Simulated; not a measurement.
# TaAgC: from a guess to a relaxed structure

The task: take a trial cell of TaAgC to zero force and stress.

Method: DFT PBE, scalar-relativistic, plane waves, PAW.

**1. Starting point**

The structure is hexagonal, space group P-6m2 (No. 187). Conventional cell: a = 3.760 Å, b = 3.760 Å, c = 3.687 Å, α = 90.00°, β = 90.00°, γ = 120.00°. Around Ta (site symmetry -6m2) lie 6 C at 2.85 Å and 6 Ag at 2.85 Å. Ag (site symmetry -6m2) has 3 C at 2.17 Å in its first shell of neighbours. C (site symmetry -6m2) is surrounded by 3 Ag at 2.17 Å and 6 Ta at 2.85 Å.

As a file:

```xyz
3
Lattice="3.7603 0.0000 0.0000 -1.8802 3.2565 0.0000 0.0000 0.0000 3.6868" Properties=species:S:1:pos:R:3 pbc="T T T"
Ta    1.8802    1.0855    0.0000
Ag    0.0000    0.0000    1.8434
C     0.0000    2.1710    1.8434
```

The cell is invented: species swapped into a database cell of CeNiAs (P-6m2, No. 187), with Ta on the Ce sites, C on the Ni sites and Ag on the As sites. Its size is a rough estimate.

**2. The guess as it stands, on a coarse mesh**

input.yaml reads:

```yaml
crystal:
  lattice:
    - [3.76032797, 0.0, 0.0]
    - [-1.88016399, 3.25653955, 0.0]
    - [0.0, 0.0, 3.68675322]
  atoms:
    - { symbol: Ta, position: [0.66666667, 0.33333333, 0.0] }
    - { symbol: Ag, position: [0.0, 0.0, 0.5] }
    - { symbol: C, position: [0.33333333, 0.66666667, 0.5] }
basis:
  ecutwfc: 420
kpoints:
  mp_grid: { grid: [6, 6, 6] }
hamiltonian:
  xc: pbe
scf:
  occupations: { method: gaussian, width: 0.1 }
  lower_state_search: "off"
output:
  forces: true
  stress: true
  eigenvalues: true
```

Launch:

```console
$ dft run input.yaml --threads 1 --pin off --max-ram 2560MiB --backend cpu --events-out ev --progress --plain --runs-dir out
```

Standard output, shortened:

```text
Warning: RAYON_NUM_THREADS=1 ignored (pool sized by the plan → 1); use --threads N
[...]
Pseudopotentials: kind: paw
Pseudopotential: Ta, paw, valence charge 13, recommended cutoff 420 eV (normal), Ta.paw
Pseudopotential: Ag, paw, valence charge 19, recommended cutoff 420 eV (normal), Ag.paw
Pseudopotential: C, paw, valence charge 4, recommended cutoff 420 eV (normal), C.paw
Functional definition: PBE
[...]
Crystal: 3 atoms, lattice volume = 45.147 Å³
Basis set: ecut = 420 eV, 889 PW (Γ), exchange–correlation on 54×54×50 points (8 copies of the dense FFT grid, shifted against one another)
Bands: 22, of which v1, the nominal top of the filled ones, is band 18 counted from 1 (17 counted from 0)
Symmetry: 12 space group operations
Space group: P-6m2 (ITA 187), of the structure as read, at distance tolerance 3.6e-5 Å
k-points: 28 of 216 (time reversal used)
[...]
SCF iter   1: F=—  HF=-17769.525153 eV  |F-HF|=—  |Δ(HF+E_count)|=         —  Δρ=6.18e-3  dr2=1.10e-2  ethr=1.77e-3  ⟨swp⟩=4.5  Hψ=2266  notcnv=0
[...]
SCF iter   6: F=-17769.526557 eV  HF=-17769.526557 eV  |F-HF|=2.60e-8  |Δ(HF+E_count)|=   1.70e-7  Δρ=9.47e-6  dr2=5.43e-8  ethr=2.78e-10  ⟨swp⟩=3.4  Hψ=2450  notcnv=0
[...]
SCF converged after 6 iterations
Free energy (F): -17769.526557 eV
[...]
E sigma→0 (E₀):  -17769.525008 eV
Entropy (-TS):   -0.003098 eV (-1.033 meV/atom)
Fermi energy:    16.560792 eV
[...]
--- Forces (eV/Å), atoms counted from 1 ---
  atom   1  Ta     0.00000000    -0.00000000     0.00000000
  atom   2  Ag    -0.00000000     0.00000000     0.00000000
  atom   3  C      0.00000000    -0.00000000     0.00000000
[...]
--- Stress (GPa, compression-positive) ---
      -14.213999       0.000000       0.000000
        0.000000     -14.213999       0.000000
        0.000000       0.000000     -18.915185
  P = ⅓ Tr σ = -15.7811 GPa (-157.811 kbar)
--- Band table (eV; the first three rows and the last of 28) ---
  k-point 0: bands = ["-77.1661", "-52.9192", "-40.6440", "-40.6440", "-40.5546", "-19.3443", "-19.2676", "-19.2676", "3.7495", "9.0682", "9.0682", "9.5110", "10.5106", "10.5106", "14.6440", "14.8922", "14.8922", "14.9399", "16.2103", "17.5166", "17.5166", "19.0358"]
[...]
```

Run time: 1.7 s. Hardware: 1 thread of Intel Xeon 6975P-C (Granite Rapids), shared host; peak memory 0.35 GiB.

The probe gives pressure -15.8 GPa, largest force 0.00 eV/Å, gap on this mesh none (metal). A guess like this is first relaxed loosely on the coarse mesh.

**3. Coarse relaxation**

Edit input.yaml of step 2 so:

```diff
@@ -22 +22,6 @@
   eigenvalues: true
+relax:
+  adjacent_minimum: "off"
+  f_tol: 0.04
+  max_steps: 70
+  cell: { stress_tol: 0.4 }
```

Launch:

```console
$ dft run input.yaml --threads 1 --pin off --max-ram 2560MiB --backend cpu --events-out ev --progress --plain --runs-dir out
```

Standard output:

```text
Warning: RAYON_NUM_THREADS=1 ignored (pool sized by the plan → 1); use --threads N
Engine: dft, x86_64-unknown-linux-gnu
[... 5 set-up lines as earlier in the session ...]
  parameter kappa = 0.804
  parameter beta = 0.06672455060314922
  exchange = pbe_x(kappa = kappa, mu = beta*pi^2/3)
  correlation = pbe_c(beta = beta)
Crystal: 3 atoms, lattice volume = 45.147 Å³
Basis set: ecut = 420 eV, 889 PW (Γ), exchange–correlation on 54×54×50 points (8 copies of the dense FFT grid, shifted against one another)
Bands: 22, of which v1, the nominal top of the filled ones, is band 18 counted from 1 (17 counted from 0)
[... 2 set-up lines as earlier in the session ...]
k-points: 28 of 216 (time reversal used)
Non-local potential: Ta, projectors of the file, l = 0: 3, l = 1: 2, l = 2: 2, l = 3: 1
Non-local potential: Ag, projectors of the file, l = 0: 3, l = 1: 2, l = 2: 2, l = 3: 1
Non-local potential: C, projectors of the file, l = 0: 2, l = 1: 2, l = 2: 1
PAW form: soft (Blöchl's): semilocal exchange-correlation on the pseudo side does not see the compensation charge
PAW one-centre angular grid: Ta, 590 points (default); XC on 64 Gauss nodes
PAW one-centre angular grid: Ag, 590 points (default); XC on 64 Gauss nodes
PAW one-centre angular grid: C, 110 points (default); XC on 64 Gauss nodes
Initial density: superposition of atomic densities (neutral atoms: chi_scale 0, normalization atom), corrected by the library's trained network
Initial wavefunctions: pseudopotential atomic-orbital guess
Functional: x = pbe(κ = 0.804, μ = 0.2195149727645171), c = pbe(β = 0.06672455060314922)
SCF iter   1: F=—  HF=-17769.525153 eV  |F-HF|=—  |Δ(HF+E_count)|=         —  Δρ=6.18e-3  dr2=1.10e-2  ethr=1.77e-3  ⟨swp⟩=4.5  Hψ=2266  notcnv=0
preconditioner: auto → Resta (q_TF=auto, 2.627 Å⁻¹)  ε∞=13.5  [insulator: Δε(μ)=0.109 eV  Ē_g=6.996 eV  σ=0.100 eV  W_gap=0.55  n_scr=20 (ndim 8)  ℏωp=24.7 eV  f_vac=0.000  D(μ)=0.65/eV (n_scr^D=0)  ε∞_Penn≈13.5]
SCF iter   2: F=—  HF=-17769.526504 eV  |F-HF|=—  |Δ(HF+E_count)|=   1.35e-3  Δρ=3.54e-3  dr2=3.74e-3  ethr=3.07e-5  ⟨swp⟩=2.1  Hψ=991  notcnv=0
SCF iter   3: F=—  HF=-17769.526542 eV  |F-HF|=—  |Δ(HF+E_count)|=   3.89e-5  Δρ=5.78e-4  dr2=1.75e-4  ethr=1.04e-5  ⟨swp⟩=2.6  Hψ=889  notcnv=0
SCF iter   4: F=—  HF=-17769.526535 eV  |F-HF|=—  |Δ(HF+E_count)|=   7.93e-6  Δρ=1.95e-4  dr2=1.96e-5  ethr=4.86e-7  ⟨swp⟩=2.5  Hψ=890  notcnv=0
SCF iter   5: F=—  HF=-17769.526558 eV  |F-HF|=—  |Δ(HF+E_count)|=   2.30e-5  Δρ=5.10e-5  dr2=1.61e-6  ethr=5.45e-8  ⟨swp⟩=2.1  Hψ=834  notcnv=0
SCF iter   6: F=-17769.526557 eV  HF=-17769.526557 eV  |F-HF|=2.59e-8  |Δ(HF+E_count)|=   1.70e-7  Δρ=9.47e-6  dr2=5.43e-8  ethr=2.78e-10  ⟨swp⟩=3.4  Hψ=2463  notcnv=0
SCF 1 converged in 6 iterations: F = -17769.526557 eV  dr2 = 5.43e-8
relax step   1: F+E_penalty+E_count = -17769.52655733 eV  Δ(F+E_penalty+E_count) = +0.000e0 eV  max|allowed force component| = 2.837e-16 eV/Å  Δτ_max = 0.0000 Å  P = -15.781 GPa  Ω = 45.147 Å³  (6 SCF iters, dr2 threshold 1.00e-7 eV, accepted)
Crystal: 3 atoms, lattice volume = 41.121 Å³
Basis set: ecut = 420 eV, 803 PW (Γ), exchange–correlation on 54×54×50 points (8 copies of the dense FFT grid, shifted against one another)
Initial density: handed on by an earlier stage of this run
Initial wavefunctions: those handed on with the density
iter 1 solved again at ethr=7.03e-4 eV; its pass at ethr=3.10e-3 eV (dr2=2.53e-1 eV) is discarded
SCF iter   1: F=—  HF=-17769.844864 eV  |F-HF|=—  |Δ(HF+E_count)|=         —  Δρ=1.99e-2  dr2=2.52e-1  ethr=7.03e-4  ⟨swp⟩=1.0  Hψ=3222  notcnv=0
preconditioner: auto → Resta (q_TF=auto, 2.668 Å⁻¹)  ε∞=13.2  [insulator: Δε(μ)=0.176 eV  Ē_g=7.415 eV  σ=0.100 eV  W_gap=0.72  n_scr=20 (ndim 8)  ℏωp=25.9 eV  f_vac=0.000  D(μ)=0.56/eV (n_scr^D=0)  ε∞_Penn≈13.2]
SCF iter   2: F=—  HF=-17769.801235 eV  |F-HF|=—  |Δ(HF+E_count)|=   4.36e-2  Δρ=7.35e-3  dr2=4.10e-2  ethr=7.01e-4  ⟨swp⟩=2.2  Hψ=909  notcnv=0
SCF iter   3: F=—  HF=-17769.791441 eV  |F-HF|=—  |Δ(HF+E_count)|=   9.79e-3  Δρ=2.25e-3  dr2=3.53e-3  ethr=1.14e-4  ⟨swp⟩=1.6  Hψ=822  notcnv=0
SCF iter   4: F=—  HF=-17769.790523 eV  |F-HF|=—  |Δ(HF+E_count)|=   9.18e-4  Δρ=4.34e-4  dr2=5.51e-5  ethr=9.80e-6  ⟨swp⟩=1.9  Hψ=1039  notcnv=0
SCF iter   5: F=—  HF=-17769.790508 eV  |F-HF|=—  |Δ(HF+E_count)|=   1.56e-5  Δρ=6.81e-5  dr2=1.92e-6  ethr=1.53e-7  ⟨swp⟩=2.2  Hψ=1054  notcnv=0
SCF iter   6: F=-17769.790508 eV  HF=-17769.790508 eV  |F-HF|=1.19e-8  |Δ(HF+E_count)|=   1.33e-7  Δρ=1.09e-5  dr2=5.74e-8  ethr=8.33e-10  ⟨swp⟩=5.6  Hψ=2537  notcnv=0
SCF 2 converged in 6 iterations: F = -17769.790508 eV  dr2 = 5.74e-8
relax step   2: F+E_penalty+E_count = -17769.79050761 eV  Δ(F+E_penalty+E_count) = -2.640e-1 eV  max|allowed force component| = 1.357e-16 eV/Å  Δτ_max = 0.0000 Å  P = -1.476 GPa  Ω = 41.121 Å³  energy of the carried Pulay correction = +4.291e-3 eV  (6 SCF iters, dr2 threshold 3.00e-7 eV, accepted)
Crystal: 3 atoms, lattice volume = 40.400 Å³
Basis set: ecut = 420 eV, 779 PW (Γ), exchange–correlation on 54×54×50 points (8 copies of the dense FFT grid, shifted against one another)
iter 1 solved again at ethr=3.00e-5 eV; its pass at ethr=3.10e-3 eV (dr2=1.08e-2 eV) is discarded
SCF iter   1: F=—  HF=-17769.818216 eV  |F-HF|=—  |Δ(HF+E_count)|=         —  Δρ=4.54e-3  dr2=1.09e-2  ethr=3.00e-5  ⟨swp⟩=1.0  Hψ=3471  notcnv=0
preconditioner: auto → none  [metal: Δε(μ)=0.096 eV  Ē_g=7.692 eV  σ=0.100 eV  W_gap=0.43  n_scr=8 (ndim 8)  ℏωp=26.1 eV  f_vac=0.000  D(μ)=0.59/eV (n_scr^D=0)]
SCF iter   2: F=—  HF=-17769.815326 eV  |F-HF|=—  |Δ(HF+E_count)|=   2.89e-3  Δρ=1.42e-3  dr2=5.17e-4  ethr=3.00e-5  ⟨swp⟩=2.1  Hψ=845  notcnv=0
SCF iter   3: F=—  HF=-17769.815236 eV  |F-HF|=—  |Δ(HF+E_count)|=   8.98e-5  Δρ=4.66e-4  dr2=5.29e-5  ethr=1.44e-6  ⟨swp⟩=2.6  Hψ=999  notcnv=0
SCF iter   4: F=—  HF=-17769.815234 eV  |F-HF|=—  |Δ(HF+E_count)|=   2.17e-6  Δρ=1.15e-4  dr2=2.49e-6  ethr=1.47e-7  ⟨swp⟩=2.0  Hψ=847  notcnv=0
iter 5 did not close the SCF: its close was put off for the readings that it lacked (scf_convergence_deferred on its scf_iter line)
SCF iter   5: F=-17769.815234 eV  HF=-17769.815234 eV  |F-HF|=3.97e-8  |Δ(HF+E_count)|=   1.72e-7  Δρ=2.55e-5  dr2=9.31e-8  ethr=6.93e-9  ⟨swp⟩=2.7  Hψ=1156  notcnv=0
SCF iter   6: F=-17769.815234 eV  HF=-17769.815234 eV  |F-HF|=4.98e-10  |Δ(HF+E_count)|=   5.36e-8  Δρ=2.32e-6  dr2=1.56e-9  ethr=2.59e-10  ⟨swp⟩=1.9  Hψ=1951  notcnv=0
SCF 3 converged in 6 iterations: F = -17769.815234 eV  dr2 = 1.56e-9
relax step   3: F+E_penalty+E_count = -17769.81523448 eV  Δ(F+E_penalty+E_count) = -2.473e-2 eV  max|allowed force component| = 1.974e-16 eV/Å  Δτ_max = 0.0000 Å  P = +1.356 GPa  Ω = 40.400 Å³  energy of the carried Pulay correction = +5.089e-3 eV  (6 SCF iters, dr2 threshold 3.00e-7 eV, accepted)
Crystal: 3 atoms, lattice volume = 40.504 Å³
iter 1 solved again at ethr=1.49e-5 eV; its pass at ethr=3.10e-3 eV (dr2=5.35e-3 eV) is discarded
SCF iter   1: F=—  HF=-17769.822216 eV  |F-HF|=—  |Δ(HF+E_count)|=         —  Δρ=3.48e-3  dr2=5.39e-3  ethr=1.49e-5  ⟨swp⟩=1.1  Hψ=3437  notcnv=0
preconditioner: auto → none  [insulator: Δε(μ)=0.330 eV  Ē_g=7.688 eV  σ=0.100 eV  W_gap=0.80  n_scr=8 (ndim 8)  ℏωp=26.1 eV  f_vac=0.000  D(μ)=0.61/eV (n_scr^D=0)  ε∞_Penn≈12.5]
SCF iter   2: F=—  HF=-17769.820671 eV  |F-HF|=—  |Δ(HF+E_count)|=   1.54e-3  Δρ=1.00e-3  dr2=1.62e-4  ethr=1.49e-5  ⟨swp⟩=2.1  Hψ=863  notcnv=0
SCF iter   3: F=—  HF=-17769.820660 eV  |F-HF|=—  |Δ(HF+E_count)|=   1.11e-5  Δρ=3.70e-4  dr2=2.01e-5  ethr=4.50e-7  ⟨swp⟩=2.3  Hψ=929  notcnv=0
SCF iter   4: F=—  HF=-17769.820661 eV  |F-HF|=—  |Δ(HF+E_count)|=   1.03e-6  Δρ=8.84e-5  dr2=1.32e-6  ethr=5.59e-8  ⟨swp⟩=2.4  Hψ=858  notcnv=0
iter 5 did not close the SCF: its close was put off for the readings that it lacked (scf_convergence_deferred on its scf_iter line)
SCF iter   5: F=-17769.820661 eV  HF=-17769.820661 eV  |F-HF|=7.90e-9  |Δ(HF+E_count)|=   2.54e-8  Δρ=1.06e-5  dr2=1.57e-8  ethr=3.66e-9  ⟨swp⟩=2.2  Hψ=1026  notcnv=0
SCF iter   6: F=-17769.820661 eV  HF=-17769.820661 eV  |F-HF|=3.27e-11  |Δ(HF+E_count)|=   1.05e-8  Δρ=1.50e-6  dr2=4.07e-10  ethr=4.36e-11  ⟨swp⟩=1.4  Hψ=1854  notcnv=0
SCF 4 converged in 6 iterations: F = -17769.820661 eV  dr2 = 4.07e-10
relax step   4: F+E_penalty+E_count = -17769.82066052 eV  Δ(F+E_penalty+E_count) = -5.426e-3 eV  max|allowed force component| = 3.207e-16 eV/Å  Δτ_max = 0.0000 Å  P = +0.321 GPa  Ω = 40.504 Å³  energy of the carried Pulay correction = +4.959e-3 eV  (6 SCF iters, dr2 threshold 3.00e-7 eV, accepted)
Crystal: 3 atoms, lattice volume = 40.589 Å³
iter 1 solved again at ethr=3.82e-7 eV; its pass at ethr=3.10e-3 eV (dr2=1.37e-4 eV) is discarded
SCF iter   1: F=—  HF=-17769.820780 eV  |F-HF|=—  |Δ(HF+E_count)|=         —  Δρ=5.00e-4  dr2=1.47e-4  ethr=3.82e-7  ⟨swp⟩=2.1  Hψ=3067  notcnv=0
preconditioner: auto → none  [insulator: Δε(μ)=0.299 eV  Ē_g=7.667 eV  σ=0.100 eV  W_gap=0.83  n_scr=8 (ndim 8)  ℏωp=26.1 eV  f_vac=0.000  D(μ)=0.60/eV (n_scr^D=0)  ε∞_Penn≈12.6]
SCF iter   2: F=—  HF=-17769.820748 eV  |F-HF|=—  |Δ(HF+E_count)|=   3.21e-5  Δρ=1.57e-4  dr2=6.94e-6  ethr=3.82e-7  ⟨swp⟩=2.1  Hψ=878  notcnv=0
SCF iter   3: F=—  HF=-17769.820746 eV  |F-HF|=—  |Δ(HF+E_count)|=   1.49e-6  Δρ=5.04e-5  dr2=7.31e-7  ethr=1.93e-8  ⟨swp⟩=2.6  Hψ=1026  notcnv=0
iter 4 did not close the SCF: its close was put off for the readings that it lacked (scf_convergence_deferred on its scf_iter line)
SCF iter   4: F=-17769.820746 eV  HF=-17769.820746 eV  |F-HF|=5.94e-9  |Δ(HF+E_count)|=   4.42e-8  Δρ=1.29e-5  dr2=3.00e-8  ethr=2.03e-9  ⟨swp⟩=2.1  Hψ=853  notcnv=0
iter 5 did not close the SCF: its close was put off for the readings that it lacked (scf_convergence_deferred on its scf_iter line)
SCF iter   5: F=-17769.820746 eV  HF=-17769.820746 eV  |F-HF|=4.66e-10  |Δ(HF+E_count)|=   2.93e-9  Δρ=2.88e-6  dr2=1.28e-9  ethr=8.34e-11  ⟨swp⟩=2.7  Hψ=1148  notcnv=0
SCF iter   6: F=-17769.820746 eV  HF=-17769.820746 eV  |F-HF|=0.00e0  |Δ(HF+E_count)|=  6.88e-10  Δρ=1.95e-7  dr2=9.30e-12  ethr=3.57e-12  ⟨swp⟩=1.0  Hψ=1620  notcnv=0
SCF 5 converged in 6 iterations: F = -17769.820746 eV  dr2 = 9.30e-12
relax step   5: F+E_penalty+E_count = -17769.82074610 eV  Δ(F+E_penalty+E_count) = -8.558e-5 eV  max|allowed force component| = 2.714e-16 eV/Å  Δτ_max = 0.0000 Å  P = -0.044 GPa  Ω = 40.589 Å³  energy of the carried Pulay correction = +4.864e-3 eV  (6 SCF iters, dr2 threshold 3.00e-7 eV, accepted)
Basis set: ecut = 420 eV, 803 PW (Γ), exchange–correlation on 50×50×48 points (8 copies of the dense FFT grid, shifted against one another)
Initial wavefunctions: pseudopotential atomic-orbital guess (no wavefunctions were taken with the density)
iter 1 solved again at ethr=5.43e-8 eV; its pass at ethr=3.10e-3 eV (dr2=1.95e-5 eV) is discarded
SCF iter   1: F=—  HF=-17769.817707 eV  |F-HF|=—  |Δ(HF+E_count)|=         —  Δρ=3.14e-4  dr2=6.82e-6  ethr=5.43e-8  ⟨swp⟩=3.4  Hψ=4073  notcnv=0
preconditioner: auto → none  [insulator: Δε(μ)=0.303 eV  Ē_g=7.662 eV  σ=0.100 eV  W_gap=0.83  n_scr=8 (ndim 8)  ℏωp=26.1 eV  f_vac=0.000  D(μ)=0.61/eV (n_scr^D=0)  ε∞_Penn≈12.6]
SCF iter   2: F=—  HF=-17769.817709 eV  |F-HF|=—  |Δ(HF+E_count)|=   1.64e-6  Δρ=1.48e-4  dr2=1.30e-6  ethr=1.90e-8  ⟨swp⟩=2.0  Hψ=881  notcnv=0
SCF iter   3: F=—  HF=-17769.817721 eV  |F-HF|=—  |Δ(HF+E_count)|=   1.18e-5  Δρ=3.53e-5  dr2=1.23e-7  ethr=3.60e-9  ⟨swp⟩=2.0  Hψ=880  notcnv=0
SCF iter   4: F=—  HF=-17769.817721 eV  |F-HF|=—  |Δ(HF+E_count)|=   1.76e-7  Δρ=5.75e-6  dr2=2.65e-9  ethr=3.43e-10  ⟨swp⟩=2.0  Hψ=1112  notcnv=0
iter 5 did not close the SCF: its close was put off for the readings that it lacked (scf_convergence_deferred on its scf_iter line)
SCF iter   5: F=-17769.817721 eV  HF=-17769.817721 eV  |F-HF|=1.60e-10  |Δ(HF+E_count)|=   5.74e-9  Δρ=1.19e-6  dr2=2.22e-10  ethr=7.37e-12  ⟨swp⟩=2.0  Hψ=1100  notcnv=0
SCF iter   6: F=-17769.817721 eV  HF=-17769.817721 eV  |F-HF|=3.64e-12  |Δ(HF+E_count)|=  2.26e-10  Δρ=1.19e-7  dr2=2.08e-12  ethr=1.00e-12  ⟨swp⟩=2.0  Hψ=1896  notcnv=0
SCF 6 converged in 6 iterations: F = -17769.817721 eV  dr2 = 2.08e-12
relax step   6: F+E_penalty+E_count = -17769.81772070 eV  Δ(F+E_penalty+E_count) = +3.025e-3 eV  max|allowed force component| = 2.961e-16 eV/Å  Δτ_max = 0.0000 Å  P = -0.115 GPa  Ω = 40.589 Å³  stress off target by 1.74e-1 GPa  SCF on the basis re-selected at this cell (its energy is not comparable with the rows above)  (6 SCF iters)
basis re-selected at this cell: Δ(F+E_penalty+E_count) = +3.025e-3 eV, ΔP = -0.071 GPa vs the last step (what re-selecting the basis moved, of the pressure what is left beyond the Pulay correction that the steps carried, after the strain that the cell walked since its last selection, with what the two solves' SCF thresholds leave and, on support functions, any second-order correction that the steps lacked; it is no measure of the basis error at this ecutwfc). The dense FFT grid was sized anew with the basis: this SCF ran on 25×25×24 points, the steps before it on 27×27×25, so part of this shift can come from that change (see relax.cell in the input reference). This SCF's stress stands 1.74e-1 GPa from its target on what of the cell is left free (relax.cell.stress_tol is 4.00e-1 GPa) and its largest allowed force component is 2.96e-16 eV/Å (relax.f_tol is 4.00e-2 eV/Å): within both
SCF converged after 6 iterations
Free energy (F): -17769.817721 eV
Harris-Foulkes:  -17769.817721 eV  (|F-HF|=3.64e-12)
Internal energy: -17769.814693 eV  (E = F + TS)
E sigma→0 (E₀):  -17769.816207 eV
Entropy (-TS):   -0.003027 eV (-1.009 meV/atom)
Fermi energy:    18.996933 eV
--- Per-component energies (eV) ---
  E_band       = -327.535306
  E_kinetic    = 975.283654
  E_local      = -3083.573457  (includes V_loc(G=0)·N_el)
  E_nonlocal   = 115.653840
  E_hartree    = 1343.179402
  E_xc         = -451.053451
  E_vxc        = -498.368151  (∫ρ·V_xc dr)
  E_paw        = -12392.588290  (= ΣΔE_a)
  E_vpaw       = -522.890475  (= ΣTr[D̂ρ^β])
  E_aug_tail   = 0.000465  (compensation charges beyond the density's cutoff)
  E_ewald      = -4276.716857
  E_smearing   = -0.003027  (= −TS)
  E_closure    = -0.000000  (closes the sum)
  Σ components = -17769.817721   (vs F -17769.817721, Δ=0.00e0)
--- Forces (eV/Å), atoms counted from 1 ---
  atom   1  Ta     0.00000000     0.00000000     0.00000000
  atom   2  Ag    -0.00000000    -0.00000000     0.00000000
  atom   3  C      0.00000000     0.00000000     0.00000000
  max |Σ_I F_I| component: 3.33e-16 eV/Å
--- Stress (GPa, compression-positive) ---
       -0.084810      -0.000000       0.000000
        0.000000      -0.084810       0.000000
        0.000000       0.000000      -0.174234
  P = ⅓ Tr σ = -0.1146 GPa (-1.146 kbar)
--- Band table (eV; the first three rows and the last of 28) ---
  k-point 0: bands = ["-75.2645", "-50.4472", "-38.7689", "-38.7689", "-38.6371", "-16.8851", "-16.8851", "-16.8217", "5.3663", "10.7874", "10.7874", "11.1148", "12.3648", "12.3648", "16.5476", "16.5476", "16.6618", "17.3821", "19.0660", "20.1104", "20.1104", "21.6903"]
  k-point 1: bands = ["-75.2643", "-50.4459", "-38.7685", "-38.7685", "-38.6399", "-16.8817", "-16.8817", "-16.8687", "5.6546", "10.6835", "10.6835", "11.3183", "12.2459", "12.2459", "15.9978", "16.8973", "16.8973", "17.2992", "19.7046", "19.7046", "19.8523", "21.7571"]
  k-point 2: bands = ["-75.2641", "-50.4433", "-38.7677", "-38.7677", "-38.6456", "-16.9614", "-16.8748", "-16.8748", "6.3200", "10.5287", "10.5287", "11.6867", "11.9417", "11.9417", "14.3096", "17.9153", "17.9153", "19.0801", "19.2738", "19.2738", "20.3940", "20.9147"]
  k-point 27: bands = ["-75.2637", "-50.4390", "-38.7724", "-38.7719", "-38.6505", "-16.9847", "-16.9262", "-16.9148", "7.2902", "11.4131", "11.4338", "11.6303", "12.1094", "13.1066", "14.0091", "14.7575", "15.3784", "16.6907", "20.3635", "20.7374", "22.0575", "22.5015"]
--- Relaxed structure (5 steps of the walk, 5 accepted, 1 SCFs on fresh bases) ---
  F+E_penalty+E_count = -17769.81772070 eV   max|allowed force component| = 2.961e-16 eV/Å   (the final SCF, on the basis selected at the relaxed cell)
  cell:  # Å, volume = 40.5889 Å³
    - [3.736840862166109, 2.8687205486063237e-9, 0.0]
    - [-1.8684204335674395, 3.2361991151012344, 0.0]
    - [0.0, 0.0, 3.356352371088962]
  atoms:
    - { symbol: Ta, position: [0.6666666666666665, 0.33333333333333326, 0.0] }
    - { symbol: Ag, position: [-5.8917130237048616e-34, -1.0645268842160807e-33, 0.49999999999999994] }
    - { symbol: C, position: [0.3333333333333332, 0.6666666666666664, 0.49999999999999994] }
```

Wall time 12 s (1 thread of Intel Xeon 6975P-C (Granite Rapids), shared host); peak memory 0.38 GiB.

Step by step:

| step | energy from step 1 (eV/cell) | largest force component (eV/Å) | pressure (GPa) | volume (Å³) |
| --- | --- | --- | --- | --- |
| 1 | 0.0000 | 0.0000 | -15.78 | 45.15 |
| 2 | -0.2640 | 0.0000 | -1.48 | 41.12 |
| 3 | -0.2887 | 0.0000 | 1.36 | 40.40 |
| 4 | -0.2941 | 0.0000 | 0.32 | 40.50 |
| 5 | -0.2942 | 0.0000 | -0.04 | 40.59 |
| 6 | -0.2912 | 0.0000 | -0.11 | 40.59 |

Step 1 is the start. Step 6 repeats the geometry before it on a plane-wave basis chosen anew for that cell, so its energy need not be comparable with the rows above.

|  | before | after | change |
| --- | --- | --- | --- |
| a (Å) | 3.760 | 3.737 | -0.6 % |
| b (Å) | 3.760 | 3.737 | -0.6 % |
| c (Å) | 3.687 | 3.356 | -9.0 % |
| volume (Å³/atom) | 15.05 | 13.53 | -10.1 % |
| shortest distance (Å) | 2.171 | 2.157 | -0.6 % |
| space group (0.01 Å) | P-6m2 | P-6m2 | same |

Forces and stress were held to the start's 12 operations: a distortion of lower symmetry was not tested.

(Continued in part 2 of 2.)
